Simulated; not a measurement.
# GePH₃ (triplet): PBE, r2SCAN, PBE0, B3LYP, r2SCANh over vertical spin and charge gaps and displaced geometries, cc-pVDZ, part 2 of 3

Gaussian basis; cc-pVDZ, all electrons in the functionals. Earlier steps stand in the parts before.

### Step 14. r2SCAN, displaced geometry v1

The input, in.yaml:

```yaml
crystal:
  periodic: [false, false, false]
  atoms:
    - {symbol: Ge, position_ang: [-0.655235, -0.000309, 0.005569]}
    - {symbol: P, position_ang: [1.655732, 0.000480, -0.008688]}
    - {symbol: H, position_ang: [-1.147588, 1.484516, -0.045156]}
    - {symbol: H, position_ang: [-1.232793, -0.748603, 1.233050]}
    - {symbol: H, position_ang: [-1.278568, -0.728410, -1.322241]}
basis:
  gaussian: {orbitals: cc-pVDZ}
magnetization: {spin_polarized: true, initial_magnetization: 2}
hamiltonian: {xc: {name: r2SCAN}}
```

Command:

```sh
$ dft run in.yaml --threads 1 --pin off --events-out ev --progress --plain --max-ram 2393MiB
```

The program printed, shortened:

```text
Functional definition: r2SCAN
  name "r2SCAN"
  cite "Furness, Kaplan, Ning, Perdew & Sun, J. Phys. Chem. Lett. 11, 8208 (2020) doi:10.1021/acs.jpclett.0c02405"
  cite "Furness, Kaplan, Ning, Perdew & Sun, J. Phys. Chem. Lett. 11, 9248 (2020) doi:10.1021/acs.jpclett.0c03077"
  parent r2scan
[...]
647 factors; integrals over basis functions are off by at most 9.5e-4 eV
[...]
mean field -65852.12012522 eV, -2420.0207784316 hartree, gradient 1.9e-5 eV, S^2 2.011057; 0 other end points of the search recorded, 0 dependent functions left out
reference -65852.12013522 eV, -2420.0207787992 hartree; 26, 24 occupied and 34, 36 virtual orbitals, 647 factors
Total energy: -65852.12013522 eV, -2420.0207787992 hartree
```

Run time: 10 s. Hardware: 1 thread of Intel Xeon at 2.50GHz, shared host.

From the report: ⟨S²⟩ of the determinant 2.011 (pure triplet: 2.00).

From charge 0, triplet: +7.8 kJ/mol.

### Step 15. r2SCAN, displaced geometry v2

The input, in.yaml:

```yaml
crystal:
  periodic: [false, false, false]
  atoms:
    - {symbol: Ge, position_ang: [-0.606689, -0.005333, -0.001955]}
    - {symbol: P, position_ang: [1.540237, 0.019973, 0.006536]}
    - {symbol: H, position_ang: [-1.234427, 1.412275, 0.004501]}
    - {symbol: H, position_ang: [-1.133746, -0.813299, 1.271118]}
    - {symbol: H, position_ang: [-1.240196, -0.828420, -1.335567]}
basis:
  gaussian: {orbitals: cc-pVDZ}
magnetization: {spin_polarized: true, initial_magnetization: 2}
hamiltonian: {xc: {name: r2SCAN}}
```

The command is unchanged.

The program printed, shortened:

```text
Functional definition: r2SCAN
  name "r2SCAN"
  cite "Furness, Kaplan, Ning, Perdew & Sun, J. Phys. Chem. Lett. 11, 8208 (2020) doi:10.1021/acs.jpclett.0c02405"
  cite "Furness, Kaplan, Ning, Perdew & Sun, J. Phys. Chem. Lett. 11, 9248 (2020) doi:10.1021/acs.jpclett.0c03077"
  parent r2scan
[...]
647 factors; integrals over basis functions are off by at most 9.7e-4 eV
[...]
mean field -65851.84426321 eV, -2420.0106406898 hartree, gradient 1.0e-5 eV, S^2 2.011701; 0 other end points of the search recorded, 0 dependent functions left out
reference -65851.84427310 eV, -2420.0106410533 hartree; 26, 24 occupied and 34, 36 virtual orbitals, 647 factors
Total energy: -65851.84427310 eV, -2420.0106410533 hartree
```

Wall time 9 s (1 thread of Intel Xeon at 2.50GHz, shared host).

From the report: ⟨S²⟩ of the determinant 2.012 (pure triplet: 2.00).

From charge 0, triplet: +34.4 kJ/mol.

### Step 16. PBE0, charge 0, triplet

The input, in.yaml:

```yaml
crystal:
  periodic: [false, false, false]
  atoms:
    - {symbol: Ge, position_ang: [-0.656484, -0.004808, 0.000881]}
    - {symbol: P, position_ang: [1.655316, 0.012124, -0.002222]}
    - {symbol: H, position_ang: [-1.195968, 1.436850, 0.003923]}
    - {symbol: H, position_ang: [-1.178396, -0.733455, 1.252326]}
    - {symbol: H, position_ang: [-1.181787, -0.729442, -1.251475]}
basis:
  gaussian: {orbitals: cc-pVDZ}
magnetization: {spin_polarized: true, initial_magnetization: 2}
hamiltonian: {xc: {name: PBE0}}
output: {orbitals: {seedname: orbitals}}
```

Same command.

The program printed, shortened:

```text
Functional definition: PBE0
  name "PBE0"
  cite "Adamo & Barone, J. Chem. Phys. 110, 6158 (1999) doi:10.1063/1.478522"
  cite "Perdew, Burke & Ernzerhof, Phys. Rev. Lett. 77, 3865 (1996) doi:10.1103/PhysRevLett.77.3865"
  parent pbe
[...]
647 factors; integrals over basis functions are off by at most 8.8e-4 eV
[...]
mean field -65842.57648562 eV, -2419.6700561452 hartree, gradient 7.3e-5 eV, S^2 2.007332; 0 other end points of the search recorded, 0 dependent functions left out
reference -65842.57651115 eV, -2419.6700570835 hartree; 26, 24 occupied and 34, 36 virtual orbitals, 647 factors
Total energy: -65842.57651115 eV, -2419.6700570835 hartree
```

Wall time 7.5 s (1 thread of Intel Xeon at 2.50GHz, shared host).

From the report: ⟨S²⟩ of the determinant 2.007 (pure triplet: 2.00).

### Step 17. PBE0, charge 0, singlet

Changes to in.yaml since step 16:

```diff
@@ -10,3 +10,3 @@
   gaussian: {orbitals: cc-pVDZ}
-magnetization: {spin_polarized: true, initial_magnetization: 2}
+magnetization: {spin_polarized: true, initial_magnetization: 0}
 hamiltonian: {xc: {name: PBE0}}
```

The command is unchanged.

The program printed, shortened:

```text
Functional definition: PBE0
  name "PBE0"
  cite "Adamo & Barone, J. Chem. Phys. 110, 6158 (1999) doi:10.1063/1.478522"
  cite "Perdew, Burke & Ernzerhof, Phys. Rev. Lett. 77, 3865 (1996) doi:10.1103/PhysRevLett.77.3865"
  parent pbe
[...]
647 factors; integrals over basis functions are off by at most 8.8e-4 eV
[...]
mean field -65842.21724679 eV, -2419.6568543617 hartree, gradient 1.3e-6 eV, S^2 1.009413; 7 other end points of the search recorded, 0 dependent functions left out
reference -65842.21727184 eV, -2419.6568552822 hartree; 25, 25 occupied and 35, 35 virtual orbitals, 647 factors
Total energy: -65842.21727184 eV, -2419.6568552822 hartree
```

It took 51 s on 1 thread of Intel Xeon at 2.50GHz, shared host.

From the report: ⟨S²⟩ of the determinant 1.009 (pure singlet: 0.00). The determinant is far from a pure spin state, so its energy mixes those of several spin states (harmless only where they are near-degenerate, as at dissociation).

From charge 0, triplet: +34.7 kJ/mol.

### Step 18. PBE0, charge 0, quintet

Changes to in.yaml since step 17:

```diff
@@ -10,3 +10,3 @@
   gaussian: {orbitals: cc-pVDZ}
-magnetization: {spin_polarized: true, initial_magnetization: 0}
+magnetization: {spin_polarized: true, initial_magnetization: 4}
 hamiltonian: {xc: {name: PBE0}}
```

The command is unchanged.

The program printed, shortened:

```text
Functional definition: PBE0
  name "PBE0"
  cite "Adamo & Barone, J. Chem. Phys. 110, 6158 (1999) doi:10.1063/1.478522"
  cite "Perdew, Burke & Ernzerhof, Phys. Rev. Lett. 77, 3865 (1996) doi:10.1103/PhysRevLett.77.3865"
  parent pbe
[...]
647 factors; integrals over basis functions are off by at most 8.8e-4 eV
[...]
mean field -65836.89052280 eV, -2419.4611008659 hartree, gradient 1.1e-5 eV, S^2 6.001419; 0 other end points of the search recorded, 0 dependent functions left out
reference -65836.89054966 eV, -2419.4611018529 hartree; 27, 23 occupied and 33, 37 virtual orbitals, 647 factors
Total energy: -65836.89054966 eV, -2419.4611018529 hartree
```

Wall time 8 s (1 thread of Intel Xeon at 2.50GHz, shared host).

From the report: ⟨S²⟩ of the determinant 6.001 (pure quintet: 6.00).

From charge 0, triplet: +548.6 kJ/mol.

### Step 19. PBE0, charge 1, doublet

Changes to in.yaml since step 18:

```diff
@@ -10,3 +10,4 @@
   gaussian: {orbitals: cc-pVDZ}
-magnetization: {spin_polarized: true, initial_magnetization: 4}
+total_charge: 1
+magnetization: {spin_polarized: true, initial_magnetization: 1}
 hamiltonian: {xc: {name: PBE0}}
```

Same command.

The program printed, shortened:

```text
Functional definition: PBE0
  name "PBE0"
  cite "Adamo & Barone, J. Chem. Phys. 110, 6158 (1999) doi:10.1063/1.478522"
  cite "Perdew, Burke & Ernzerhof, Phys. Rev. Lett. 77, 3865 (1996) doi:10.1103/PhysRevLett.77.3865"
  parent pbe
[...]
647 factors; integrals over basis functions are off by at most 8.8e-4 eV
[...]
mean field -65833.01171921 eV, -2419.3185574630 hartree, gradient 5.7e-6 eV, S^2 0.870869; 7 other end points of the search recorded, 0 dependent functions left out
reference -65833.01174234 eV, -2419.3185583131 hartree; 25, 24 occupied and 35, 36 virtual orbitals, 647 factors
Total energy: -65833.01174234 eV, -2419.3185583131 hartree
```

Run time: 36 s. Hardware: 1 thread of Intel Xeon at 2.50GHz, shared host.

From the report: ⟨S²⟩ of the determinant 0.871 (pure doublet: 0.75).

From charge 0, triplet: +922.9 kJ/mol.

The fields below are evaluated on a grid from the run's orbitals.

Frontier orbitals at PBE0/cc-pVDZ (alpha spin), with the share of their density that lies nearest to each atom:

```csv
orbital,energy (eV),lies on
HOMO,-14.11,"P2 71 %; H3, H5 about 12 % each"
LUMO,-11.72,P2 85 %; H4 9 %
```

ELF in a plane through or near 2 of the atoms.

Values, 10 rows by 14 columns:
```
0.00 0.00 0.00 0.00 0.00 0.00 0.00 0.00 0.00 0.00 0.00 0.00 0.00 0.00
0.00 0.00 0.00 0.00 0.00 0.00 0.00 0.01 0.01 0.00 0.00 0.00 0.00 0.00
0.00 0.00 0.01 0.02 0.01 0.02 0.08 0.62 0.74 0.33 0.01 0.00 0.00 0.00
0.00 0.07 0.38 0.46 0.24 0.16 0.32 0.88 0.94 0.69 0.03 0.00 0.00 0.00
0.01 0.53 0.93 0.74 0.18 0.84 0.23 0.29 0.36 0.29 0.02 0.00 0.00 0.00
0.03 0.65 0.96 0.18 0.77 0.89 0.20 0.43 0.20 0.18 0.01 0.00 0.00 0.00
0.00 0.30 0.80 0.83 0.48 0.50 0.37 0.56 0.82 0.56 0.03 0.00 0.00 0.00
0.00 0.02 0.14 0.18 0.09 0.06 0.20 0.87 0.94 0.68 0.03 0.00 0.00 0.00
0.00 0.00 0.00 0.00 0.00 0.00 0.02 0.17 0.22 0.04 0.00 0.00 0.00 0.00
0.00 0.00 0.00 0.00 0.00 0.00 0.00 0.00 0.00 0.00 0.00 0.00 0.00 0.00
```
The map spans 9.5 Å across and 7.7 Å up, centred on the molecule. Atoms in the plane (x, y in Å): Ge1 (0.1, 0.0), P2 (-2.2, 0.0).

log10 of the density (e/Å³) in the same plane.

Ten even steps from ' ' (-4.0) to '@' (1.9):
```
                                                        
                                                        
                        ............                    
            ............::::::::::::....                
      ....::::::::::::::------------::::..              
    ..::----------------======++====--::::..            
  ..::::--================++++++++====--::..            
..::----==++++++++++++++++++****++++==--::..            
..::--==++****************######**++==--::..            
::::--==++****@@@@******##%%@@%%**++==--::....          
::::--==++**##@@@@******##%%@@%%**++==--::....          
..::--==++******************##****++==--::....          
..::----==++++++++++++++++++****++++==--::..            
  ..::----================++++++++====--::..            
    ..::----------------======++====--::::..            
      ....::::::::::::::--------------::..              
            ............::::::::::::::..                
                        ............                    
                                                        
                                                        
```
The map spans 9.5 Å across and 7.7 Å up, centred on the molecule. Atoms in the plane (x, y in Å): Ge1 (0.1, 0.0), P2 (-2.2, 0.0).

On the surface of density 0.002 e/bohr³ the electrostatic potential runs from 4.64 to 8.30 V.

The spin density lies nearest to P2 84 %.

### Step 20. PBE0, charge 1, quartet

Changes to in.yaml since step 19:

```diff
@@ -11,3 +11,3 @@
 total_charge: 1
-magnetization: {spin_polarized: true, initial_magnetization: 1}
+magnetization: {spin_polarized: true, initial_magnetization: 3}
 hamiltonian: {xc: {name: PBE0}}
```

The command is unchanged.

The program printed, shortened:

```text
Functional definition: PBE0
  name "PBE0"
  cite "Adamo & Barone, J. Chem. Phys. 110, 6158 (1999) doi:10.1063/1.478522"
  cite "Perdew, Burke & Ernzerhof, Phys. Rev. Lett. 77, 3865 (1996) doi:10.1103/PhysRevLett.77.3865"
  parent pbe
[...]
647 factors; integrals over basis functions are off by at most 8.8e-4 eV
[...]
mean field -65832.63284926 eV, -2419.3046342491 hartree, gradient 2.6e-5 eV, S^2 3.752312; 0 other end points of the search recorded, 0 dependent functions left out
reference -65832.63287330 eV, -2419.3046351324 hartree; 26, 23 occupied and 34, 37 virtual orbitals, 647 factors
Total energy: -65832.63287330 eV, -2419.3046351324 hartree
```

It took 6.5 s on 1 thread of Intel Xeon at 2.50GHz, shared host.

From the report: ⟨S²⟩ of the determinant 3.752 (pure quartet: 3.75).

From charge 0, triplet: +959.4 kJ/mol.

### Step 21. PBE0, displaced geometry v1

The input, in.yaml:

```yaml
crystal:
  periodic: [false, false, false]
  atoms:
    - {symbol: Ge, position_ang: [-0.655235, -0.000309, 0.005569]}
    - {symbol: P, position_ang: [1.655732, 0.000480, -0.008688]}
    - {symbol: H, position_ang: [-1.147588, 1.484516, -0.045156]}
    - {symbol: H, position_ang: [-1.232793, -0.748603, 1.233050]}
    - {symbol: H, position_ang: [-1.278568, -0.728410, -1.322241]}
basis:
  gaussian: {orbitals: cc-pVDZ}
magnetization: {spin_polarized: true, initial_magnetization: 2}
hamiltonian: {xc: {name: PBE0}}
output: {orbitals: {seedname: orbitals}}
```

Same command.

The program printed, shortened:

```text
Functional definition: PBE0
  name "PBE0"
  cite "Adamo & Barone, J. Chem. Phys. 110, 6158 (1999) doi:10.1063/1.478522"
  cite "Perdew, Burke & Ernzerhof, Phys. Rev. Lett. 77, 3865 (1996) doi:10.1103/PhysRevLett.77.3865"
  parent pbe
[...]
647 factors; integrals over basis functions are off by at most 9.5e-4 eV
[...]
mean field -65842.50057087 eV, -2419.6672663296 hartree, gradient 4.3e-5 eV, S^2 2.007455; 0 other end points of the search recorded, 0 dependent functions left out
reference -65842.50059637 eV, -2419.6672672667 hartree; 26, 24 occupied and 34, 36 virtual orbitals, 647 factors
Total energy: -65842.50059637 eV, -2419.6672672667 hartree
```

Run time: 6 s. Hardware: 1 thread of Intel Xeon at 2.50GHz, shared host.

From the report: ⟨S²⟩ of the determinant 2.007 (pure triplet: 2.00).

From charge 0, triplet: +7.3 kJ/mol.

### Step 22. PBE0, displaced geometry v2

The input, in.yaml:

```yaml
crystal:
  periodic: [false, false, false]
  atoms:
    - {symbol: Ge, position_ang: [-0.606689, -0.005333, -0.001955]}
    - {symbol: P, position_ang: [1.540237, 0.019973, 0.006536]}
    - {symbol: H, position_ang: [-1.234427, 1.412275, 0.004501]}
    - {symbol: H, position_ang: [-1.133746, -0.813299, 1.271118]}
    - {symbol: H, position_ang: [-1.240196, -0.828420, -1.335567]}
basis:
  gaussian: {orbitals: cc-pVDZ}
magnetization: {spin_polarized: true, initial_magnetization: 2}
hamiltonian: {xc: {name: PBE0}}
output: {orbitals: {seedname: orbitals}}
```

Launched as before.

The program printed, shortened:

```text
Functional definition: PBE0
  name "PBE0"
  cite "Adamo & Barone, J. Chem. Phys. 110, 6158 (1999) doi:10.1063/1.478522"
  cite "Perdew, Burke & Ernzerhof, Phys. Rev. Lett. 77, 3865 (1996) doi:10.1103/PhysRevLett.77.3865"
  parent pbe
[...]
647 factors; integrals over basis functions are off by at most 9.7e-4 eV
[...]
mean field -65842.20992041 eV, -2419.6565851224 hartree, gradient 4.7e-5 eV, S^2 2.007898; 0 other end points of the search recorded, 0 dependent functions left out
reference -65842.20994554 eV, -2419.6565860457 hartree; 26, 24 occupied and 34, 36 virtual orbitals, 647 factors
Total energy: -65842.20994554 eV, -2419.6565860457 hartree
```

It took 6.5 s on 1 thread of Intel Xeon at 2.50GHz, shared host.

From the report: ⟨S²⟩ of the determinant 2.008 (pure triplet: 2.00).

From charge 0, triplet: +35.4 kJ/mol.

### Step 23. B3LYP, charge 0, triplet

The input, in.yaml:

```yaml
crystal:
  periodic: [false, false, false]
  atoms:
    - {symbol: Ge, position_ang: [-0.656484, -0.004808, 0.000881]}
    - {symbol: P, position_ang: [1.655316, 0.012124, -0.002222]}
    - {symbol: H, position_ang: [-1.195968, 1.436850, 0.003923]}
    - {symbol: H, position_ang: [-1.178396, -0.733455, 1.252326]}
    - {symbol: H, position_ang: [-1.181787, -0.729442, -1.251475]}
basis:
  gaussian: {orbitals: cc-pVDZ}
magnetization: {spin_polarized: true, initial_magnetization: 2}
hamiltonian: {xc: {name: B3LYP}}
```

The command is unchanged.

The program printed, shortened:

```text
Functional definition: B3LYP
  name "B3LYP"
  cite "Stephens, Devlin, Chabalowski & Frisch, J. Phys. Chem. 98, 11623 (1994) doi:10.1021/j100096a001"
  cite "Becke, Phys. Rev. A 38, 3098 (1988) doi:10.1103/PhysRevA.38.3098"
  cite "Lee, Yang & Parr, Phys. Rev. B 37, 785 (1988) doi:10.1103/PhysRevB.37.785"
  cite "Vosko, Wilk & Nusair, Can. J. Phys. 58, 1200 (1980) doi:10.1139/p80-159"
[...]
647 factors; integrals over basis functions are off by at most 8.8e-4 eV
[...]
mean field -65855.02884448 eV, -2420.1276718929 hartree, gradient 6.9e-5 eV, S^2 2.005461; 0 other end points of the search recorded, 0 dependent functions left out
reference -65855.02908056 eV, -2420.1276805687 hartree; 26, 24 occupied and 34, 36 virtual orbitals, 647 factors
Total energy: -65855.02908056 eV, -2420.1276805687 hartree
```

It took 8 s on 1 thread of Intel Xeon at 2.50GHz, shared host.

From the report: ⟨S²⟩ of the determinant 2.005 (pure triplet: 2.00).

[end of part 2 of 3]
